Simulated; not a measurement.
**Rb2BaS2: properties of a relaxed candidate**

Aim: for this structure of Rb2BaS2, see whether it has a gap, which orbitals make up the states near it and how charge is shared, tighten the relaxation, compute its phonons and locate the band edges and the effective masses.

Computed with an electronic-structure code (DFT PBE, scalar-relativistic, plane waves, PAW, unless a step's input says otherwise).

1 further run of the same task is left out (set aside as unsound or not needed).

## (1) Starting point

It takes space group P-3m1 (No. 164, trigonal). Conventional cell: a = 4.938 Å, b = 4.938 Å, c = 8.624 Å, α = 90.00°, β = 90.00°, γ = 120.00°. Rb (site symmetry 3m) is surrounded by 3 S at 3.18 Å. Around Ba (site symmetry -3m) lie 6 S at 3.32 Å. Around S (site symmetry 3m) lie 3 Rb at 3.18 Å and 3 Ba at 3.32 Å.

As a file:

```
CELL_PARAMETERS angstrom
4.93751 0.00000 0.00000
-2.46876 4.27601 0.00000
0.00000 0.00000 8.62440
ATOMIC_POSITIONS crystal
Rb 0.66667 0.33333 0.36042
Rb 0.33333 0.66667 0.63958
Ba 0.00000 0.00000 0.00000
S 0.66667 0.33333 0.80207
S 0.33333 0.66667 0.19793
```

The cell was relaxed beforehand at this level, from a database cell with other species swapped in; it is a trial structure. At a tolerance of 0.02 Å it has space group P-3m1 (No. 164); it has 36.42 Å³/atom, an uncorrected energy of -1.38 eV/atom over the elements.

## (2) Bands, states and charges

The input, input.yaml:

```yaml
crystal:
  lattice:
    - [4.9375118257, 0.0, 0.0]
    - [-2.4687559129, 4.2760106726, 0.0]
    - [0.0, 0.0, 8.6244044963]
  atoms:
    - { symbol: Rb, position: [0.6666666667, 0.3333333333, 0.3604235188] }
    - { symbol: Rb, position: [0.3333333333, 0.6666666667, 0.6395764812] }
    - { symbol: Ba, position: [0.0, 0.0, 0.0] }
    - { symbol: S, position: [0.6666666667, 0.3333333333, 0.8020654664] }
    - { symbol: S, position: [0.3333333333, 0.6666666667, 0.1979345336] }
basis:
  ecutwfc: 420
kpoints:
  mp_grid: { grid: [6, 6, 4] }
  band_path:
    path:
      - [[0.0, 0.0, 0.0], [0.5, 0.0, 0.0], [0.33333333, 0.33333333, 0.0], [0.0, 0.0, 0.0], [0.0, 0.0, 0.5], [0.5, 0.0, 0.5], [0.33333333, 0.33333333, 0.5], [0.0, 0.0, 0.5]]
      - [[0.5, 0.0, 0.5], [0.5, 0.0, 0.0]]
      - [[0.33333333, 0.33333333, 0.5], [0.33333333, 0.33333333, 0.0]]
    npoints: 14
hamiltonian:
  xc: pbe
scf:
  occupations: { method: gaussian, width: 0.02 }
  n_extra_bands: 12
output:
  forces: true
  stress: true
  eigenvalues: true
  populations: true
  dos: { projected: true, de: 0.02, nscf_kmesh: { grid: [9, 9, 6] } }
  bader: true
  write_density: true
  write_potential: true
  elf: true
  volumetric_format: npy
```

The run is started by

```console
> dft run input.yaml --threads 1 --pin off --max-ram 2560MiB --backend cpu --events-out ev --progress --plain --runs-dir out
```

The log of the run:

```text
Warning: RAYON_NUM_THREADS=1 ignored (pool sized by the plan → 1); use --threads N
scf.n_extra_bands = 12 over 20 filled bands (N_el = 40.0): the run solves 32 bands
Engine: dft, aarch64-unknown-linux-gnu
Pseudopotentials: kind: paw
Pseudopotential: Rb, paw, valence charge 9, recommended cutoff 420 eV (normal), Rb.paw
Pseudopotential: Ba, paw, valence charge 10, recommended cutoff 420 eV (normal), Ba.paw
Pseudopotential: S, paw, valence charge 6, recommended cutoff 420 eV (normal), S.paw
Functional definition: PBE
  parameter kappa = 0.804
  parameter beta = 0.06672455060314922
  exchange = pbe_x(kappa = kappa, mu = beta*pi^2/3)
  correlation = pbe_c(beta = beta)
Crystal: 5 atoms, lattice volume = 182.086 Å³
Basis set: ecut = 420 eV, 3563 PW (Γ), exchange–correlation on 72×72×120 points (8 copies of the dense FFT grid, shifted against one another)
Bands: 32, of which v1, the nominal top of the filled ones, is band 20 counted from 1 (19 counted from 0)
Symmetry: 12 space group operations
Space group: P-3m1 (ITA 164), of the structure as read, at distance tolerance 5.7e-5 Å
k-points: 24 of 144
Non-local potential: Rb, projectors of the file, l = 0: 3, l = 1: 2, l = 2: 2
Non-local potential: Ba, projectors of the file, l = 0: 3, l = 1: 2, l = 2: 2, l = 3: 2
Non-local potential: S, projectors of the file, l = 0: 2, l = 1: 2, l = 2: 2
PAW form: soft (Blöchl's): semilocal exchange-correlation on the pseudo side does not see the compensation charge
PAW one-centre angular grid: Rb, 110 points (default); XC on 64 Gauss nodes
PAW one-centre angular grid: Ba, 194 points (default); XC on 64 Gauss nodes
PAW one-centre angular grid: S, 110 points (default); XC on 64 Gauss nodes
Initial density: superposition of atomic densities (neutral atoms: chi_scale 0, normalization atom), corrected by the library's trained network
Initial wavefunctions: pseudopotential atomic-orbital guess
Functional: x = pbe(κ = 0.804, μ = 0.2195149727645171), c = pbe(β = 0.06672455060314922)
SCF iter   1: F=—  HF=-14295.254135 eV  |F-HF|=—  |Δ(HF+E_count)|=         —  Δρ=1.01e-3  dr2=1.34e-2  ethr=1.77e-3  ⟨swp⟩=9.0  Hψ=4418  notcnv=0  defer=11
preconditioner: auto → Resta (q_TF=auto, 2.119 Å⁻¹)  ε∞=2.6  [insulator: Δε(μ)=2.307 eV  Ē_g=12.557 eV  σ=0.020 eV  W_gap=1.00  n_scr=34 (ndim 8)  ℏωp=16.0 eV  f_vac=0.060  D(μ)=0.00/eV (n_scr^D=0)  ε∞_Penn≈2.6]
SCF iter   2: F=—  HF=-14295.252481 eV  |F-HF|=—  |Δ(HF+E_count)|=   1.65e-3  Δρ=5.14e-4  dr2=1.61e-3  ethr=3.35e-5  ⟨swp⟩=3.0  Hψ=1466  notcnv=0  defer=161
SCF iter   3: F=—  HF=-14295.252942 eV  |F-HF|=—  |Δ(HF+E_count)|=   4.61e-4  Δρ=2.68e-4  dr2=3.62e-4  ethr=4.02e-6  ⟨swp⟩=2.1  Hψ=866  notcnv=0  defer=161
SCF iter   4: F=—  HF=-14295.253395 eV  |F-HF|=—  |Δ(HF+E_count)|=   4.54e-4  Δρ=9.84e-5  dr2=3.90e-5  ethr=9.04e-7  ⟨swp⟩=2.8  Hψ=1016  notcnv=0  defer=161
SCF iter   5: F=—  HF=-14295.253452 eV  |F-HF|=—  |Δ(HF+E_count)|=   5.66e-5  Δρ=3.06e-5  dr2=3.95e-6  ethr=9.75e-8  ⟨swp⟩=2.0  Hψ=999  notcnv=0  defer=161
SCF iter   6: F=—  HF=-14295.253469 eV  |F-HF|=—  |Δ(HF+E_count)|=   1.66e-5  Δρ=7.67e-6  dr2=2.09e-7  ethr=9.88e-9  ⟨swp⟩=2.0  Hψ=973  notcnv=0  defer=161
SCF iter   7: F=-14295.253470 eV  HF=-14295.253470 eV  |F-HF|=2.57e-8  |Δ(HF+E_count)|=   9.54e-7  Δρ=2.18e-6  dr2=1.20e-8  ethr=2.50e-10  ⟨swp⟩=17.9  Hψ=6974  notcnv=0
SCF 1 converged in 7 iterations: F = -14295.253470 eV  dr2 = 1.20e-8
NSCF: frozen V_eff on 129 k-points
NSCF: frozen V_eff on 62 k-points
SCF converged after 7 iterations
Free energy (F): -14295.253470 eV
Harris-Foulkes:  -14295.253470 eV  (|F-HF|=2.57e-8)
Internal energy: -14295.253470 eV  (E = F + TS)
E sigma→0 (E₀):  -14295.253470 eV
Fermi energy:    5.334602 eV
--- Per-component energies (eV) ---
  E_band       = -228.281322
  E_kinetic    = 768.474807
  E_local      = -1697.023554  (includes V_loc(G=0)·N_el)
  E_nonlocal   = 459.785250
  E_hartree    = 473.748994
  E_xc         = -626.062713
  E_vxc        = -587.635294  (∫ρ·V_xc dr)
  E_paw        = -11662.233238  (= ΣΔE_a)
  E_vpaw       = -119.379078  (= ΣTr[D̂ρ^β])
  E_aug_tail   = -0.000000  (compensation charges beyond the density's cutoff)
  E_ewald      = -2011.943016
  E_smearing   = -0.000000  (= −TS)
  E_closure    = 0.000000  (closes the sum)
  Σ components = -14295.253470   (vs F -14295.253470, Δ=0.00e0)
--- Forces (eV/Å), atoms counted from 1 ---
  atom   1  Rb     0.00000000    -0.00000000     0.00296008
  atom   2  Rb    -0.00000000     0.00000000    -0.00296008
  atom   3  Ba     0.00000000    -0.00000000     0.00000000
  atom   4  S      0.00000000    -0.00000000     0.00120591
  atom   5  S     -0.00000000     0.00000000    -0.00120591
  max |Σ_I F_I| component: 1.16e-17 eV/Å
--- Stress (GPa, compression-positive) ---
       -0.011589       0.000000       0.000000
        0.000000      -0.011589      -0.000000
        0.000000      -0.000000       0.000135
  P = ⅓ Tr σ = -0.0077 GPa (-0.077 kbar)
--- Band table (eV; the first three rows and the last of 24) ---
  k-point 0: bands = ["-22.1265", "-22.0595", "-21.9757", "-7.6528", "-7.2233", "-7.2233", "-6.5314", "-6.2519", "-6.2519", "-6.1951", "-6.0271", "-6.0271", "-5.5712", "-5.0458", "2.9807", "3.5157", "3.5157", "3.9732", "4.0335", "4.0335", "6.4847", "8.2552", "8.2552", "8.8709", "9.4393", "9.7926", "10.1743", "10.2858", "10.2858", "10.2951", "10.2951", "10.9382"]
  k-point 1: bands = ["-22.1241", "-22.0636", "-21.9739", "-7.6478", "-7.2234", "-7.2234", "-6.5073", "-6.2823", "-6.2509", "-6.2509", "-6.0282", "-6.0282", "-5.4561", "-5.1004", "3.0082", "3.4861", "3.4861", "3.8317", "4.0751", "4.0751", "6.8320", "8.3490", "8.3490", "8.5507", "9.2696", "9.8228", "9.8400", "9.8400", "10.0988", "10.0988", "10.7350", "11.0964"]
  k-point 2: bands = ["-22.1215", "-22.0680", "-21.9722", "-7.6426", "-7.2234", "-7.2234", "-6.4499", "-6.3913", "-6.2498", "-6.2498", "-6.0292", "-6.0292", "-5.2700", "-5.2376", "3.0445", "3.4600", "3.4600", "3.6955", "4.1133", "4.1133", "7.3822", "7.9674", "8.4701", "8.4701", "9.2295", "9.6951", "9.6951", "9.7003", "9.7003", "10.2160", "10.7215", "11.4057"]
  k-point 23: bands = ["-22.1083", "-22.0164", "-22.0164", "-7.5232", "-7.5232", "-7.4259", "-6.5785", "-6.5785", "-6.3825", "-6.0949", "-6.0949", "-6.0406", "-5.0542", "-5.0542", "3.4118", "3.5484", "3.5484", "3.9017", "3.9017", "4.0719", "7.7034", "8.3851", "8.7744", "8.7744", "9.6578", "9.6578", "10.4396", "10.5287", "10.5287", "11.1516", "11.3064", "11.3064"]
--- Löwdin populations: 5 sites ---
  site symbol       q [e]
     0     Rb      8.3014
     1     Rb      8.3014
     2     Ba      8.3655
     3      S      7.2791
     4      S      7.2791
  spilling = 0.011840 (of n_electrons = 40.000000)
--- Bader charges: 5 sites ---
  site symbol  charge [e]  shift [e]
     0     Rb      0.7332     0.0000
     1     Rb      0.7332     0.0000
     2     Ba      1.4437     0.0000
     3      S     -1.4550     0.0000
     4      S     -1.4550     0.0000
  estimated error of the sums over rays = 2.6e-4 e
```

Wall time 65 s (1 thread of Arm Neoverse V1, shared host); peak memory 0.65 GiB.

By site:

```csv
atom,Löwdin electrons,Bader charge (e),Bader volume (Å³)
Rb1,8.30,+0.73,30.2
Rb2,8.30,+0.73,30.2
Ba3,8.37,+1.44,30.6
S4,7.28,-1.46,42.5
S5,7.28,-1.46,42.5
```

The Löwdin counts miss 0.47 of the 40 electrons, which the atomic orbitals do not span, so they are no charges.

From bands.tsv, the levels nearest the gap at the path's corners, in eV from the valence-band top:

```tsv
point	band 17	band 18	band 19	band 20	band 21	band 22	band 23	band 24
Γ	-0.67	-0.21	-0.15	-0.15	2.30	4.07	4.07	4.69
M	-0.46	-0.32	-0.27	-0.12	2.95	3.86	4.95	5.23
K	-0.60	-0.30	-0.30	-0.14	3.22	4.30	4.30	5.11
Γ	-0.67	-0.21	-0.15	-0.15	2.30	4.07	4.07	4.69
A	-0.73	-0.49	-0.07	-0.07	3.20	3.78	4.29	4.29
L	-0.45	-0.25	-0.20	-0.16	3.36	3.55	4.93	5.32
H	-0.64	-0.28	-0.28	-0.11	3.52	4.20	4.59	4.59
A	-0.73	-0.49	-0.07	-0.07	3.20	3.78	4.29	4.29
L	-0.45	-0.25	-0.20	-0.16	3.36	3.55	4.93	5.32
M	-0.46	-0.32	-0.27	-0.12	2.95	3.86	4.95	5.23
H	-0.64	-0.28	-0.28	-0.11	3.52	4.20	4.59	4.59
K	-0.60	-0.30	-0.30	-0.14	3.22	4.30	4.30	5.11
```

Highest filled and lowest empty level along the path:

```
distance (1/Å)  highest filled (eV)  lowest empty (eV)
          0.00                -0.15               2.30
          0.21                -0.11               2.73
          0.42                -0.07               3.20
          0.63                -0.13               3.00
          0.80                -0.14               2.97
          0.92                -0.24               3.07
          1.04                -0.17               3.19
          1.16                -0.14               3.22
          1.40                -0.13               3.24
          1.64                -0.05               3.18
          1.89                -0.15               2.46
          2.06                -0.15               2.33
          2.16                -0.12               2.56
          2.27                -0.09               2.93
          2.37                -0.07               3.20
          2.58                -0.10               3.12
          2.79                -0.02               3.21
          3.00                -0.13               3.36
          3.17                -0.18               3.39
          3.29                -0.16               3.53
          3.41                -0.12               3.52
          3.53                -0.11               3.52
          3.77                -0.05               3.43
          4.02                -0.02               3.17
          4.26                -0.08               3.16
          4.40                -0.16               3.35
          4.51                -0.15               3.18
          4.61                -0.13               3.03
          4.72                -0.12               2.96
          4.80                -0.11               3.49
          4.90                -0.12               3.37
          5.00                -0.14               3.26
          5.11                -0.14               3.22
```

States per cell in windows of 1 eV, from dos.tsv and pdos.tsv (zero at the valence-band top):

```csv
from,to,total,Rb 5s,S 3p
-8,-7,0.00,0.00,0.00
-7,-6,0.00,0.00,0.00
-6,-5,0.00,0.00,0.00
-5,-4,0.00,0.00,0.00
-4,-3,0.00,0.00,0.00
-3,-2,0.00,0.00,0.00
-2,-1,0.90,0.06,0.69
-1,0,11.10,0.32,9.96
0,1,0.00,0.00,0.00
1,2,0.00,0.00,0.00
2,3,0.17,0.10,0.02
3,4,3.56,0.83,0.17
4,5,3.58,0.65,0.14
5,6,5.93,0.57,0.17
```

The solved bands begin to run out at 6.6 eV, so nothing above is shown.

Below -8 eV lie 28 or so more states.

Density in a lattice plane of the grid's cell (edges 4.94 and 8.62 Å, at 0.333 of the third edge), which holds Rb and S.

Ten even steps from ' ' (0.01 e/Å³) to '@' (2.04 e/Å³):
```
                  ..        
              ..::----::..  
            ..--++==++==::  
            ..--==..::++--..
            ..--++++++==::  
              ..::----::..  
                            
                            
                            
                  ....      
              ..==**++--..  
            ..==@@@@@@%%--  
            ..++@@**%%@@--  
              --##@@@@**::  
                ::----..    
                            
                            
                            
                            
                            
```
Columns run along the first of these edges and rows up along the second, over one cell in 14 and 20 even steps from the bottom left corner. Atoms in the plane (fractional): Rb at (0.67, 0.36), S at (0.67, 0.80).

ELF in the same plane.

Values, 12 rows by 6 columns:
```
0.07 0.12 0.07 0.74 0.85 0.74
0.39 0.02 0.39 0.86 0.21 0.86
0.23 0.03 0.26 0.85 0.57 0.86
0.05 0.24 0.06 0.66 0.82 0.68
0.04 0.31 0.05 0.09 0.14 0.10
0.01 0.03 0.01 0.24 0.59 0.24
0.04 0.06 0.05 0.85 0.67 0.85
0.05 0.45 0.06 0.84 0.24 0.86
0.23 0.70 0.25 0.39 0.87 0.38
0.39 0.54 0.39 0.03 0.05 0.03
0.07 0.13 0.07 0.03 0.02 0.02
0.07 0.28 0.06 0.14 0.47 0.14
```
Columns run along the first of these edges and rows up along the second, over one cell in 6 and 12 even steps from the bottom left corner. Atoms in the plane (fractional): Rb at (0.67, 0.36), S at (0.67, 0.80).

Both are smooth fields of the valence electrons: close to the nuclei they are not physical.

Outside the cores ELF peaks at 0.87 in the shell around S, 0.9 Å from S.

## (3) Changing settings: ecutrho_ratio 8, dispersion d3bjatm

The input, input.yaml:

```yaml
crystal:
  lattice:
    - [4.9375118257, 0.0, 0.0]
    - [-2.4687559129, 4.2760106726, 0.0]
    - [0.0, 0.0, 8.6244044963]
  atoms:
    - { symbol: Rb, position: [0.6666666667, 0.3333333333, 0.3604235188] }
    - { symbol: Rb, position: [0.3333333333, 0.6666666667, 0.6395764812] }
    - { symbol: Ba, position: [0.0, 0.0, 0.0] }
    - { symbol: S, position: [0.6666666667, 0.3333333333, 0.8020654664] }
    - { symbol: S, position: [0.3333333333, 0.6666666667, 0.1979345336] }
basis:
  ecutwfc: 420
  ecutrho_ratio: 8
kpoints:
  mp_grid: { grid: [6, 6, 4] }
hamiltonian:
  xc: pbe
  dispersion: d3bjatm
scf:
  occupations: { method: gaussian, width: 0.02 }
output:
  forces: true
  eigenvalues: true
  stress: true
```

The run is started by

```console
> dft run input.yaml --threads 1 --pin off --max-ram 2560MiB --backend cpu --events-out ev --progress --plain --runs-dir out
```

The log of the run, shortened:

```text
Warning: RAYON_NUM_THREADS=1 ignored (pool sized by the plan → 1); use --threads N
[...]
Pseudopotentials: kind: paw
Pseudopotential: Rb, paw, valence charge 9, recommended cutoff 420 eV (normal), Rb.paw
Pseudopotential: Ba, paw, valence charge 10, recommended cutoff 420 eV (normal), Ba.paw
Pseudopotential: S, paw, valence charge 6, recommended cutoff 420 eV (normal), S.paw
Functional definition: PBE
[...]
Crystal: 5 atoms, lattice volume = 182.086 Å³
[...]
  atom   2  Rb    -0.00000000     0.00000000    -0.00193405
  atom   3  Ba     0.00000000    -0.00000000     0.00000000
  atom   4  S      0.00000000    -0.00000000     0.02133365
  atom   5  S     -0.00000000     0.00000000    -0.02133365
[...]
--- Stress (GPa, compression-positive) ---
       -0.924060       0.000000       0.000000
        0.000000      -0.924060      -0.000000
        0.000000      -0.000000      -0.937739
  P = ⅓ Tr σ = -0.9286 GPa (-9.286 kbar)
--- Band table (eV; the first three rows and the last of 24) ---
[... band rows left out ...]
[...]
```

Wall time 7.5 s (1 thread of Arm Neoverse V1, shared host); peak memory 0.56 GiB.

| run | ending | energy change | pressure (GPa) | gap (eV) | force (eV/Å) | cycles | time |
| --- | --- | --- | --- | --- | --- | --- | --- |
| step 2 | converged | 0 | 0.0 | 2.30 | 0.00 | 7 | 65 s |
| variant | converged | -220.3 meV/atom (offset of the dispersion model) | -0.9 | 2.30 | 0.02 | 7 | 7.5 s |

Changing the numerical grids and dispersion term moves the energy by -220.3 meV/atom, and the pressure goes from 0.0 to -0.9 GPa.

(Part 1 of 4 ends here.)
